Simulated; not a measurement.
Set up this calculation, as the native input.

- Task: band structure
- Functional: PBE
- Potentials or basis: built-in PAW
- Cutoff: 420 eV (not typed: the program's choice for these potentials)
- k mesh: 10 × 10 × 1
- Occupations: fermi-dirac, width 0.05 eV
- Spin: no spin polarisation
- Boundary along the surface normal: dipole_correction
- Path: [["G", "M", "K", "G"]]
- Points for each segment of the path: 10
- Miller: [0, 0, 1]
- Bulk formula: AgAu

The system is Ag4Au3, a slab with vacuum.

```xyz
7
Lattice="2.9352 0.0000 0.0000 -1.4676 2.5419 0.0000 0.0000 0.0000 29.0907" Properties=species:S:1:pos:R:3 pbc="T T T"
Ag    0.0000    0.0000    7.5000
Au    1.4676    0.8473    9.8485
Ag    0.0000    0.0000   12.1969
Au    1.4676    0.8473   14.5454
Ag    0.0000    0.0000   16.8938
Au    1.4676    0.8473   19.2423
Ag    0.0000    0.0000   21.5907
```

The cell isn't the ideal one: the (0 0 1) slab of AgAu, cut from the database cell, not relaxed.

The input as run:

input.yaml

```yaml
crystal:
  lattice:
    - [2.9351665953, 0.0, 0.0]
    - [-1.4675832976, 2.5419288359, 0.0]
    - [0.0, 0.0, 29.09071515]
  atoms:
    - { symbol: Ag, position: [0.0, 0.0, 0.2578142188] }
    - { symbol: Au, position: [0.66666667, 0.33333334, 0.3385428125] }
    - { symbol: Ag, position: [0.0, 0.0, 0.4192714063] }
    - { symbol: Au, position: [0.66666667, 0.33333334, 0.5] }
    - { symbol: Ag, position: [0.0, 0.0, 0.5807285937] }
    - { symbol: Au, position: [0.66666667, 0.33333334, 0.6614571875] }
    - { symbol: Ag, position: [0.0, 0.0, 0.7421857812] }
hamiltonian:
  xc: pbe
  pseudopotentials: { kind: paw }
kpoints:
  mp_grid: { grid: [10, 10, 1] }
  band_path:
    path:
      - [0.0, 0.0, 0.0]
      - [0.5, 0.0, 0.0]
      - [0.3333333333, 0.3333333333, 0.0]
      - [0.0, 0.0, 0.0]
    npoints: 10
scf:
  occupations: { method: fermi_dirac, width: 0.05 }
  n_extra_bands: 17
output:
  forces: true
  eigenvalues: true
  fatbands: false
  write_density: true
  write_potential: true
  elf: true
  volumetric_format: npy
efield:
  axis: 3
  dipole_correction: true
  ramp_width: 0.04
```

Potentials or basis: built-in PAW.

Run with:

```console
$ dft run input.yaml --threads 4 --pin off --max-ram 11264MiB --backend cpu --events-out ev --progress --plain --runs-dir out
```

It gave:

* Largest force: 0.160 eV/Å
* Band gap on the k mesh: none (metal or under the smearing width)
* Work function of the upper face: 4.44 eV
* Work function of the lower face: 4.44 eV
* Dipole across the slab: 0.000 e·Å

Caveat: spin-orbit coupling is left out, which moves the levels of the heavy elements.

Wall time 20 s on 4 threads of Arm Neoverse V1, with other jobs on the host, peak memory 0.96 GiB.
